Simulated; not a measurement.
## ZrBr: single point with PBE

The system is ZrBr.

```xyz
4
Lattice="3.0546 -1.7717 0.0000 3.0546 1.7717 0.0000 -2.7030 0.0000 9.6660" Properties=species:S:1:pos:R:3 pbc="T T T"
Zr    0.6988   -0.0265    3.6454
Zr    2.7020   -0.0237    6.0292
Br    4.7548    0.0209    1.8154
Br   -1.3355    0.0218    7.8131
```

The cell comes from a database or a generator and needn't be the stable form of this composition.

The cell isn't the ideal one: atoms moved at random, drawn with an rms of 0.05 Å.

```
Program             : unnamed code
Task                : single point
Functional          : PBE
Potentials or basis : built-in PAW
Cutoff              : 420 eV (not typed: the program's choice for these potentials)
k mesh              : 9 × 9 × 3
Occupations         : fermi-dirac, width 0.05 eV
Spin                : no spin polarisation
```

* Pressure: 1.9 GPa
* Largest force: 1.035 eV/Å
* Band gap on the k mesh: none (metal or under the smearing width)

Forces in eV/Å, atoms in the order of the input:
```
Zr  -0.119  0.184  0.629
Zr   0.201  0.198 -0.996
Br   0.053 -0.179 -0.401
Br  -0.134 -0.203  0.768
```

Stress tensor (GPa, compression positive):
```
 1.26  0.05 -0.22
 0.05  1.34 -0.07
-0.22 -0.07  3.08
```

Levels at points of the mesh, in eV from the Fermi level:
| k point | band 15 | band 16 | band 17 | band 18 | band 19 | band 20 | band 21 | band 22 | band 23 |
| --- | --- | --- | --- | --- | --- | --- | --- | --- | --- |
| (0.00, 0.00, 0.00) | -3.78 | -3.73 | -2.46 | -1.34 | 0.20 | 0.30 | 0.62 | 0.90 | 0.95 |

It took 15 s on 2 threads of Arm Neoverse V1, with other jobs on the host, peak memory 0.49 GiB.
